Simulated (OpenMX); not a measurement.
MnCo:

```xyz
2
Lattice="2.8536 0.0000 0.0000 0.0000 2.8536 0.0000 0.0000 0.0000 2.8536" Properties=species:S:1:pos:R:3 pbc="T T T"
Co    1.4268    1.4268    1.4268
Mn    0.0000    0.0000    0.0000
```

The cell comes from a database or a generator and needn't be the stable form of this composition.

| Item | Value |
| --- | --- |
| Program | OpenMX 3.8.5 |
| Task | single point |
| Functional | PBE |
| Potentials or basis | OpenMX 2013 PBE set, Co6.0H-s3p2d2, Mn6.0-s3p2d2, grid cutoff 500 Ry |
| k mesh | 9 × 9 × 9 |
| Occupations | fermi-dirac, width 0.05 eV |
| Spin | collinear spin, ferromagnetic start |
| Starting moments | [2.0, 4.0] μB |

On this cell: pressure 3.1 GPa; largest force zero by symmetry; net moment 4.04 μB per cell; site moments Co +1.10; Mn +2.94 μB; band gap on the k mesh none (metal or under the smearing width).

The same run follows on a disturbed copy (atoms moved at random, drawn with an rms of 0.05 Å):

```
Co Mn
1.0
     2.85360    0.00000    0.00000
     0.00000    2.85360    0.00000
     0.00000    0.00000    2.85360
Co Mn
1 1
Direct
  0.49913 0.50437 0.49006
  0.99083 0.00424 0.99675
```

What changes?

The energy (extrapolated to zero smearing) moves by +2.1 meV/atom; pressure 3.4 GPa; largest force 0.221 eV/Å; net moment 4.04 μB per cell; site moments Co +1.10; Mn +2.94 μB; band gap on the k mesh none (metal or under the smearing width).

Forces in eV/Å, atoms in the order of the input:
```
Co  -0.159 -0.005  0.147
Mn   0.181 -0.027 -0.122
```

The forces don't sum to zero, so they hold noise of the program's grid.

Caveats: the basis of atomic orbitals isn't converged, which shifts pressures, moduli and gaps.

Run times: two timed runs behind this (PBE single point; inputs of 2 atoms) took 5.8 min of wall time each, on one thread of AMD EPYC 7R43 (Zen 3). Launch command: `openmx MnCo.dat -nt 1 > MnCo.std`. The hosts were shared, so the times are rough.
